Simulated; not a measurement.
# SiNi3: a relaxation, part 2 of 2

Aim: relax the cell and atoms of SiNi3.

DFT PBEsol, scalar-relativistic, plane waves, PAW. Earlier steps stand in the parts before.

### 3 Relaxing cell and atoms

Input file input.yaml:

```yaml
crystal:
  lattice:
    - [1.2928041287, 0.7464008117, 7.661989331]
    - [-1.2928041287, 0.7464008117, 7.661989331]
    - [0.0, -1.4928016234, 7.661989331]
  atoms:
    - { symbol: Si, position: [0.0, 0.0, 0.0] }
    - { symbol: Ni, position: [0.745267, 0.745267, 0.745267] }
    - { symbol: Ni, position: [0.5, 0.5, 0.5], spin: 0.41 }
    - { symbol: Ni, position: [0.254733, 0.254733, 0.254733] }
basis:
  ecutwfc: 420
kpoints:
  mp_grid: { grid: [18, 18, 18] }
hamiltonian:
  xc: pbesol
scf:
  occupations: { method: gaussian, width: 0.1 }
output:
  forces: true
  stress: true
  eigenvalues: true
  populations: true
magnetization:
  spin_polarized: true
relax:
  adjacent_minimum: "off"
  f_tol: 0.005
  max_steps: 80
  cell: { stress_tol: 0.05 }
```

On the command line:

```bash
> dft run input.yaml --threads 1 --pin off --max-ram 2560MiB --backend cpu --events-out ev --progress --plain --runs-dir out
```

The program printed:

```text
Warning: RAYON_NUM_THREADS=1 ignored (pool sized by the plan → 1); use --threads N
basis.fft_grid_basis auto: the FFT boxes are laid along the combinations [[1, 0, -1], [0, 1, -1], [0, 0, 1]] of the cell's own vectors, 2.586, 2.586 and 7.806 Å long. The dense box has 18×18×54 points. Along the cell's own vectors, as sized, it would have 54×54×54, 9.00 times as many. Of the 12 symmetry operations that the crystal satisfies within crystal.symmetry.tolerance (time reversal apart; of a slab, those that keep its plane) the dense box along the cell's own vectors carries 12, and the one as laid loses 8 of those. basis.fft_grid_basis: typed keeps the cell's own vectors: state it where this run's energies or levels are differenced outside the engine with another run's, or held beside a run that keeps those vectors.
Engine: dft, x86_64-unknown-linux-gnu
Pseudopotentials: kind: paw
Pseudopotential: Si, paw, valence charge 4, recommended cutoff 420 eV (normal), Si.paw
Pseudopotential: Ni, paw, valence charge 18, recommended cutoff 420 eV (normal), Ni.paw
Functional definition: PBEsol
  exchange = pbesol_x
  correlation = pbesol_c
Crystal: 4 atoms, lattice volume = 44.361 Å³
Basis set: ecut = 420 eV, 889 PW (Γ), FFT grids on a1−a3, a2−a3, a3, exchange–correlation on 36×36×108 points (8 copies of the dense FFT grid, shifted against one another)
Bands: 36, of which v1, the nominal top of the filled ones, is band 29 counted from 1 (28 counted from 0)
Symmetry: 12 space group operations
Space group: R-3m (ITA 166), of the structure as read, at distance tolerance 3.5e-5 Å
Magnetic group: BNS 166.97 (UNI 1327), of the structure as read, at distance tolerance 3.5e-5 Å
k-points: 580 of 5832
Non-local potential: Si, projectors of the file, l = 0: 2, l = 1: 2, l = 2: 2
Non-local potential: Ni, projectors of the file, l = 0: 3, l = 1: 2, l = 2: 3, l = 3: 1
PAW form: soft (Blöchl's): semilocal exchange-correlation on the pseudo side does not see the compensation charge
PAW frozen core: Si, regenerated for the run's functional, and the local potential with it (the file was generated under x = pbe(κ = 0.804, μ = 0.2195149727645171), c = pbe(β = 0.06672455060314922))
PAW frozen core: Ni, regenerated for the run's functional, and the local potential with it (the file was generated under x = pbe(κ = 0.804, μ = 0.2195149727645171), c = pbe(β = 0.06672455060314922))
PAW one-centre angular grid: Si, 110 points (default); XC on 64 Gauss nodes
PAW one-centre angular grid: Ni, 590 points (default); XC on 64 Gauss nodes
Initial density: superposition of atomic densities (chi_scale 0.1, normalization cell)
Starting moments: Σ|m| = 0.41 μB on 1 of 4 sites
Initial wavefunctions: pseudopotential atomic-orbital guess
Functional: x = pbesol(κ = 0.804, μ = 0.12345679012345678), c = pbesol(β = 0.046)
SCF iter   1: F=—  HF=-18034.494690 eV  |F-HF|=—  |Δ(HF+E_count)|=         —  Δρ=5.10e-2 (↑4.26e-2 ↓5.10e-2)  dr2=2.44e0  dr2_m=2.16e-2  M=0.446 μB ∫|m|=0.475 μB  β_m=0.30  ethr=3.10e-3  ⟨swp⟩=5.1  Hψ=144145  notcnv=0  defer=61
Mixer restart at iter 1: flushing history
preconditioner: auto → Kerker (q_TF=auto, 2.853 Å⁻¹)  [metal: Δε(μ)=0.000 eV  Ē_g=7.484 eV  σ=0.100 eV  W_gap=0.00  n_scr=12 (ndim 8)  ℏωp=32.5 eV  f_vac=0.000  D(μ)=6.82/eV (n_scr^D=108)]
spin=Collinear: Kerker preconditioning applied to the charge; magnetization (m = ρ↑ − ρ↓) channel mixes plain (no charge-response kernel on spin).
SCF iter   2: F=—  HF=-18033.895911 eV  |F-HF|=—  |Δ(HF+E_count)|=   5.99e-1  Δρ=2.10e-2 (↑2.10e-2 ↓1.89e-2)  dr2=4.14e-1  dr2_m=9.56e-3  M=0.433 μB ∫|m|=0.475 μB  β_m=0.28  ethr=3.10e-3  ⟨swp⟩=2.1  Hψ=70628  notcnv=0  defer=1726
SCF iter   3: F=—  HF=-18034.895975 eV  |F-HF|=—  |Δ(HF+E_count)|=    1.00e0  Δρ=1.82e-2 (↑1.82e-2 ↓1.58e-2)  dr2=4.09e-1  dr2_m=5.57e-3  M=0.429 μB ∫|m|=0.478 μB  β_m=0.56  ethr=7.14e-4  ⟨swp⟩=2.4  Hψ=54529  notcnv=0  defer=1726
SCF iter   4: F=—  HF=-18036.752721 eV  |F-HF|=—  |Δ(HF+E_count)|=    1.86e0  Δρ=2.30e-2 (↑2.30e-2 ↓2.17e-2)  dr2=8.80e-1  dr2_m=1.04e-3  M=0.402 μB ∫|m|=0.470 μB  β_m=0.34  ethr=7.04e-4  ⟨swp⟩=2.4  Hψ=63812  notcnv=0  defer=1738
SCF iter   5: F=-18037.114294 eV  HF=-18037.219346 eV  |F-HF|=1.05e-1  |Δ(HF+E_count)|=   4.67e-1  Δρ=6.15e-3 (↑6.15e-3 ↓5.41e-3)  dr2=1.50e-1  dr2_m=1.63e-3  M=0.388 μB ∫|m|=0.464 μB  β_m=0.59  ethr=7.04e-4  ⟨swp⟩=3.0  Hψ=77726  notcnv=0  defer=1897
SCF iter   6: F=-18037.094380 eV  HF=-18037.199707 eV  |F-HF|=1.05e-1  |Δ(HF+E_count)|=         —  Δρ=1.61e-2 (↑4.69e-3 ↓1.61e-2)  dr2=1.50e-1  dr2_m=3.37e-2  M=0.276 μB ∫|m|=0.343 μB  β_m=0.59  ethr=2.59e-4  ⟨swp⟩=2.1  Hψ=62539  notcnv=0  defer=1904
Mixer restart at iter 6: flushing history
SCF iter   7: F=—  HF=-18037.228202 eV  |F-HF|=—  |Δ(HF+E_count)|=   2.85e-2  Δρ=1.00e-2 (↑1.00e-2 ↓4.25e-3)  dr2=4.85e-2  dr2_m=4.25e-3  M=0.289 μB ∫|m|=0.351 μB  β_m=0.55  ethr=2.58e-4  ⟨swp⟩=2.0  Hψ=70923  notcnv=0  defer=1904
SCF iter   8: F=—  HF=-18037.215654 eV  |F-HF|=—  |Δ(HF+E_count)|=   1.25e-2  Δρ=9.46e-3 (↑1.63e-3 ↓9.46e-3)  dr2=5.90e-2  dr2_m=9.30e-3  M=0.250 μB ∫|m|=0.308 μB  β_m=0.29  ethr=8.36e-5  ⟨swp⟩=2.0  Hψ=84536  notcnv=0  defer=1917
SCF iter   9: F=—  HF=-18037.212676 eV  |F-HF|=—  |Δ(HF+E_count)|=   2.98e-3  Δρ=2.32e-3 (↑2.32e-3 ↓1.50e-3)  dr2=7.67e-3  dr2_m=8.19e-4  M=0.259 μB ∫|m|=0.314 μB  β_m=0.40  ethr=8.36e-5  ⟨swp⟩=2.0  Hψ=58491  notcnv=0  defer=1905
SCF iter  10: F=—  HF=-18037.210269 eV  |F-HF|=—  |Δ(HF+E_count)|=   2.41e-3  Δρ=6.88e-4 (↑6.88e-4 ↓4.24e-4)  dr2=8.35e-4  dr2_m=1.58e-5  M=0.242 μB ∫|m|=0.291 μB  β_m=0.53  ethr=1.32e-5  ⟨swp⟩=2.2  Hψ=57883  notcnv=0  defer=1912
SCF iter  11: F=—  HF=-18037.211277 eV  |F-HF|=—  |Δ(HF+E_count)|=   1.01e-3  Δρ=7.96e-4 (↑3.60e-4 ↓7.96e-4)  dr2=3.85e-4  dr2_m=4.34e-5  M=0.248 μB ∫|m|=0.295 μB  β_m=0.76  ethr=1.44e-6  ⟨swp⟩=2.2  Hψ=58967  notcnv=0  defer=1906
SCF iter  12: F=—  HF=-18037.211420 eV  |F-HF|=—  |Δ(HF+E_count)|=   1.43e-4  Δρ=3.18e-4 (↑1.28e-4 ↓3.18e-4)  dr2=7.23e-5  dr2_m=4.53e-6  M=0.252 μB ∫|m|=0.301 μB  β_m=0.82  ethr=6.64e-7  ⟨swp⟩=2.1  Hψ=54808  notcnv=0  defer=1906
SCF iter  13: F=—  HF=-18037.211415 eV  |F-HF|=—  |Δ(HF+E_count)|=   4.37e-6  Δρ=1.21e-4 (↑1.21e-4 ↓1.07e-4)  dr2=1.62e-5  dr2_m=1.02e-6  M=0.253 μB ∫|m|=0.301 μB  β_m=0.91  ethr=1.25e-7  ⟨swp⟩=2.0  Hψ=53242  notcnv=0  defer=1904
SCF iter  14: F=—  HF=-18037.211414 eV  |F-HF|=—  |Δ(HF+E_count)|=   1.13e-6  Δρ=5.27e-5 (↑5.27e-5 ↓3.43e-5)  dr2=7.21e-7  dr2_m=5.63e-7  M=0.252 μB ∫|m|=0.301 μB  β_m=0.95  ethr=2.80e-8  ⟨swp⟩=2.0  Hψ=55335  notcnv=0  defer=1904
SCF iter  15: F=—  HF=-18037.211414 eV  |F-HF|=—  |Δ(HF+E_count)|=   1.05e-7  Δρ=6.22e-5 (↑2.12e-5 ↓6.22e-5)  dr2=2.96e-6  dr2_m=3.14e-7  M=0.253 μB ∫|m|=0.302 μB  β_m=0.95  ethr=1.24e-9  ⟨swp⟩=2.3  Hψ=67571  notcnv=0  defer=1904
SCF iter  16: F=—  HF=-18037.211414 eV  |F-HF|=—  |Δ(HF+E_count)|=   7.20e-8  Δρ=9.06e-6 (↑9.06e-6 ↓7.16e-6)  dr2=7.23e-8  dr2_m=5.76e-9  M=0.253 μB ∫|m|=0.302 μB  β_m=0.98  ethr=1.24e-9  ⟨swp⟩=2.0  Hψ=58997  notcnv=0  defer=1904
SCF iter  17: F=—  HF=-18037.211414 eV  |F-HF|=—  |Δ(HF+E_count)|=   4.71e-9  Δρ=4.02e-6 (↑3.94e-6 ↓4.02e-6)  dr2=1.86e-8  dr2_m=5.02e-10  M=0.253 μB ∫|m|=0.302 μB  β_m=0.99  ethr=1.25e-10  ⟨swp⟩=1.3  Hψ=45763  notcnv=0  defer=1904
SCF iter  18: F=—  HF=-18037.211414 eV  |F-HF|=—  |Δ(HF+E_count)|=  7.28e-12  Δρ=1.94e-6 (↑1.34e-6 ↓1.94e-6)  dr2=2.64e-9  dr2_m=1.49e-10  M=0.253 μB ∫|m|=0.302 μB  β_m=0.94  ethr=3.21e-11  ⟨swp⟩=2.0  Hψ=58257  notcnv=0  defer=1904
SCF iter  19: F=-18037.211414 eV  HF=-18037.211414 eV  |F-HF|=3.13e-10  |Δ(HF+E_count)|=  4.22e-10  Δρ=6.18e-7 (↑3.88e-7 ↓6.18e-7)  dr2=3.59e-10  dr2_m=1.04e-11  M=0.253 μB ∫|m|=0.302 μB  ethr=4.54e-12  ⟨swp⟩=7.2  Hψ=149471  notcnv=0
at 1 of the mixer's solves, the last at iteration 4, it left a direction of its history that read negative out of its fit and stepped the other way along it
SCF 1 converged in 19 iterations: F = -18037.211414 eV  dr2 = 3.59e-10
relax step   1: F+E_penalty+E_count = -18037.21141419 eV  Δ(F+E_penalty+E_count) = +0.000e0 eV  max|allowed force component| = 6.699e-2 eV/Å  Δτ_max = 0.0000 Å  P = -6.430 GPa  Ω = 44.361 Å³  (19 SCF iters, dr2 threshold 1.00e-7 eV, accepted)
[... 21 lines left out ...]
relax step   2: F+E_penalty+E_count = -18037.23471555 eV  Δ(F+E_penalty+E_count) = -2.330e-2 eV  max|allowed force component| = 4.840e-2 eV/Å  Δτ_max = 0.0028 Å  P = -3.095 GPa  Ω = 43.572 Å³  energy of the carried Pulay correction = +2.437e-4 eV  (13 SCF iters, dr2 threshold 4.00e-7 eV, accepted)
[... 21 lines left out ...]
relax step   3: F+E_penalty+E_count = -18037.24122319 eV  Δ(F+E_penalty+E_count) = -6.508e-3 eV  max|allowed force component| = 9.410e-3 eV/Å  Δτ_max = 0.0009 Å  P = +0.191 GPa  Ω = 42.884 Å³  energy of the carried Pulay correction = +4.601e-4 eV  (15 SCF iters, dr2 threshold 4.00e-7 eV, accepted)
[... 14 lines left out ...]
relax step   4: F+E_penalty+E_count = -18037.24124405 eV  Δ(F+E_penalty+E_count) = -2.086e-5 eV  max|allowed force component| = 4.615e-4 eV/Å  Δτ_max = 0.0008 Å  P = -0.001 GPa  Ω = 42.931 Å³  energy of the carried Pulay correction = +4.452e-4 eV  (10 SCF iters, dr2 threshold 1.33e-7 eV, accepted)
[... 13 lines left out ...]
relax step   5: F+E_penalty+E_count = -18037.24124287 eV  Δ(F+E_penalty+E_count) = +1.176e-6 eV  max|allowed force component| = 3.935e-4 eV/Å  Δτ_max = 0.0001 Å  P = -0.055 GPa  Ω = 42.939 Å³  energy of the carried Pulay correction = +4.426e-4 eV  (9 SCF iters, dr2 threshold 1.49e-8 eV, accepted)
[... 12 lines left out ...]
relax step   6: F+E_penalty+E_count = -18037.24124930 eV  Δ(F+E_penalty+E_count) = -6.436e-6 eV  max|allowed force component| = 1.489e-4 eV/Å  Δτ_max = 0.0001 Å  P = -0.001 GPa  Ω = 42.929 Å³  energy of the carried Pulay correction = +4.458e-4 eV  (8 SCF iters, dr2 threshold 2.69e-8 eV, accepted)
Initial wavefunctions: pseudopotential atomic-orbital guess (no wavefunctions were taken with the density)
iter 1 solved again at ethr=4.72e-7 eV; its pass at ethr=3.10e-3 eV (dr2=2.74e-4 eV) is discarded
SCF iter   1: F=—  HF=-18037.240797 eV  |F-HF|=—  |Δ(HF+E_count)|=         —  Δρ=2.34e-5 (↑2.22e-5 ↓2.34e-5)  dr2=1.68e-7  dr2_m=3.98e-9  M=0.206 μB ∫|m|=0.245 μB  β_m=0.65  ethr=4.72e-7  ⟨swp⟩=3.0  Hψ=260856  notcnv=0
eigensolver tolerance schedule: the retry pair's looser diagonalisation over-reported the residual by 1632.14 of it (diagonalisation noise at 0.33 of the residual, at the tolerance the schedule requests for it); recorded, not acted on — ethr = c·dr2/N_el stays at c = 1.0e-1
SCF iter   2: F=—  HF=-18037.240800 eV  |F-HF|=—  |Δ(HF+E_count)|=   2.57e-6  Δρ=2.59e-5 (↑2.59e-5 ↓2.35e-5)  dr2=8.66e-7  dr2_m=8.87e-9  M=0.206 μB ∫|m|=0.245 μB  β_m=0.30  ethr=2.89e-10  ⟨swp⟩=2.8  Hψ=81044  notcnv=0
SCF iter   3: F=—  HF=-18037.240800 eV  |F-HF|=—  |Δ(HF+E_count)|=   1.78e-7  Δρ=1.07e-5 (↑8.70e-6 ↓1.07e-5)  dr2=1.12e-7  dr2_m=1.66e-9  M=0.206 μB ∫|m|=0.245 μB  β_m=0.30  ethr=2.89e-10  ⟨swp⟩=2.0  Hψ=75813  notcnv=0
SCF iter   4: F=—  HF=-18037.240800 eV  |F-HF|=—  |Δ(HF+E_count)|=   1.25e-8  Δρ=8.98e-6 (↑5.33e-6 ↓8.98e-6)  dr2=1.06e-7  dr2_m=2.71e-9  M=0.206 μB ∫|m|=0.245 μB  β_m=0.22  ethr=1.93e-10  ⟨swp⟩=2.0  Hψ=56750  notcnv=0
SCF iter   5: F=—  HF=-18037.240800 eV  |F-HF|=—  |Δ(HF+E_count)|=   4.76e-9  Δρ=3.76e-6 (↑2.44e-6 ↓3.76e-6)  dr2=9.98e-9  dr2_m=4.26e-10  M=0.206 μB ∫|m|=0.245 μB  β_m=0.35  ethr=1.83e-10  ⟨swp⟩=1.0  Hψ=41823  notcnv=0
SCF iter   6: F=—  HF=-18037.240800 eV  |F-HF|=—  |Δ(HF+E_count)|=   6.50e-9  Δρ=2.59e-6 (↑1.63e-6 ↓2.59e-6)  dr2=2.38e-9  dr2_m=7.83e-10  M=0.206 μB ∫|m|=0.245 μB  β_m=0.53  ethr=1.72e-11  ⟨swp⟩=2.1  Hψ=52305  notcnv=0
SCF iter   7: F=—  HF=-18037.240800 eV  |F-HF|=—  |Δ(HF+E_count)|=   9.26e-9  Δρ=1.97e-6 (↑1.37e-6 ↓1.97e-6)  dr2=1.77e-9  dr2_m=1.07e-9  M=0.206 μB ∫|m|=0.245 μB  β_m=0.77  ethr=4.10e-12  ⟨swp⟩=2.0  Hψ=62225  notcnv=0
SCF iter   8: F=—  HF=-18037.240800 eV  |F-HF|=—  |Δ(HF+E_count)|=   2.47e-9  Δρ=1.09e-6 (↑1.09e-6 ↓7.59e-7)  dr2=3.63e-10  dr2_m=2.47e-10  M=0.206 μB ∫|m|=0.245 μB  β_m=0.74  ethr=3.04e-12  ⟨swp⟩=2.0  Hψ=64147  notcnv=0
SCF iter   9: F=—  HF=-18037.240800 eV  |F-HF|=—  |Δ(HF+E_count)|=  2.66e-10  Δρ=4.84e-7 (↑4.84e-7 ↓1.77e-7)  dr2=7.57e-11  dr2_m=3.73e-11  M=0.206 μB ∫|m|=0.245 μB  β_m=0.76  ethr=1.00e-12  ⟨swp⟩=2.1  Hψ=55405  notcnv=0
SCF iter  10: F=—  HF=-18037.240800 eV  |F-HF|=—  |Δ(HF+E_count)|=  8.37e-11  Δρ=3.48e-7 (↑2.66e-7 ↓3.48e-7)  dr2=1.78e-10  dr2_m=1.04e-12  M=0.206 μB ∫|m|=0.245 μB  β_m=0.85  ethr=1.00e-12  ⟨swp⟩=1.3  Hψ=42553  notcnv=0
SCF iter  11: F=—  HF=-18037.240800 eV  |F-HF|=—  |Δ(HF+E_count)|=  2.07e-10  Δρ=1.87e-7 (↑9.51e-8 ↓1.87e-7)  dr2=9.22e-11  dr2_m=1.02e-12  M=0.206 μB ∫|m|=0.245 μB  β_m=0.71  ethr=1.00e-12  ⟨swp⟩=2.0  Hψ=52114  notcnv=0
SCF iter  12: F=—  HF=-18037.240800 eV  |F-HF|=—  |Δ(HF+E_count)|=  6.55e-11  Δρ=6.94e-8 (↑6.94e-8 ↓6.34e-8)  dr2=1.38e-12  dr2_m=1.57e-12  M=0.206 μB ∫|m|=0.245 μB  β_m=0.72  ethr=1.00e-12  ⟨swp⟩=1.6  Hψ=42993  notcnv=0
SCF iter  13: F=—  HF=-18037.240800 eV  |F-HF|=—  |Δ(HF+E_count)|=  3.64e-12  Δρ=4.45e-8 (↑1.08e-8 ↓4.45e-8)  dr2=1.66e-12  dr2_m=2.31e-13  M=0.206 μB ∫|m|=0.245 μB  β_m=0.68  ethr=1.00e-12  ⟨swp⟩=1.0  Hψ=41760  notcnv=0
Step cancelled. What follows is not a result of the run: it is the report of the last solve that finished, which converged after 8 SCF iterations.
Magnetization: 0.2064 μB (29.1032 up, 28.8968 down)
Absolute magnetization: 0.2455 μB (∫|ρ↑−ρ↓|, with the PAW one-centre terms)
Spin contamination: 0.0107 ħ² per cell (⟨S²⟩ above its minimum at these occupations)
Per-site moments (μB) at R_I (Å): [(-0.0012584998059224845, 0.957310506672043), (0.021001460915535536, 0.957310506672043), (0.1813479098996948, 1.0255859827508316), (0.021001460915535564, 0.957310506672045)]
Free energy (F): -18037.241249 eV
Harris-Foulkes:  -18037.241249 eV  (|F-HF|=1.41e-9)
Internal energy: -18037.221852 eV  (E = F + TS)
E sigma→0 (E₀):  -18037.231551 eV
Entropy (-TS):   -0.019397 eV (-4.849 meV/atom)
Fermi energy:    17.431071 eV
--- Per-component energies (eV) ---
  E_band       = -845.244024
  E_kinetic    = 899.023092
  E_local      = -12487.167527  (includes V_loc(G=0)·N_el)
  E_nonlocal   = 1936.012579
  E_hartree    = 5381.852101
  E_xc         = -312.278179
  E_vxc        = -380.299231  (∫ρ·V_xc dr)
  E_paw        = -5285.600512  (= ΣΔE_a)
  E_vpaw       = -1576.523984  (= ΣTr[D̂ρ^β])
  E_aug_tail   = 0.001091  (compensation charges beyond the density's cutoff)
  E_ewald      = -8169.687925
  E_core_change = 0.623427  (= ΣΔE_core)
  E_smearing   = -0.019397  (= −TS)
  E_closure    = -0.000000  (closes the sum)
  Σ components = -18037.241249   (vs F -18037.241249, Δ=0.00e0)
--- Forces (eV/Å), atoms counted from 1 ---
  atom   1  Si    -0.00000000     0.00000000     0.00000000
  atom   2  Ni     0.00000000     0.00000000    -0.00014888
  atom   3  Ni     0.00000000     0.00000000    -0.00000000
  atom   4  Ni    -0.00000000    -0.00000000     0.00014888
  max |Σ_I F_I| component: 9.25e-18 eV/Å
--- Stress (GPa, compression-positive) ---
       -0.052077      -0.000000       0.000000
       -0.000000      -0.052077       0.000000
        0.000000       0.000000      -0.051795
  P = ⅓ Tr σ = -0.0520 GPa (-0.520 kbar)
--- Band table (eV; the first three rows and the last of 1160) ---
  k-point 0 ↑: bands = ["-85.5707", "-85.5701", "-85.2778", "-46.3474", "-46.3385", "-45.9430", "-45.9430", "-45.9422", "-45.9422", "-45.7719", "-45.7719", "-45.7537", "3.3650", "9.0821", "9.8203", "12.8879", "14.4641", "15.3410", "15.3410", "15.4342", "15.4592", "15.4592", "15.4785", "15.4785", "16.1183", "16.1502", "16.1502", "16.2921", "16.2921", "16.9679", "16.9679", "21.5511", "29.7225", "29.8730", "29.8730", "30.5471"]
[... 3 lines left out ...]
End of that report.
Error: SIGTERM received: cancelled by the caller after 13 completed SCF iterations
```

Wall time 13 min (1 thread of Oxide Virtual Turin-like (Zen 5), shared host).

Time ran out before the run ended; nothing from it is used below.

### 4 What came out

The summary covers parts 1 to 2.

| quantity | value |
| --- | --- |
| probe | converged |
| relax | timeout |
| probe: pressure, largest force, gap | -6.3 GPa, 0.06 eV/Å, none (metal) |

Only the probe's values stand, at the starting geometry and on a coarse mesh.
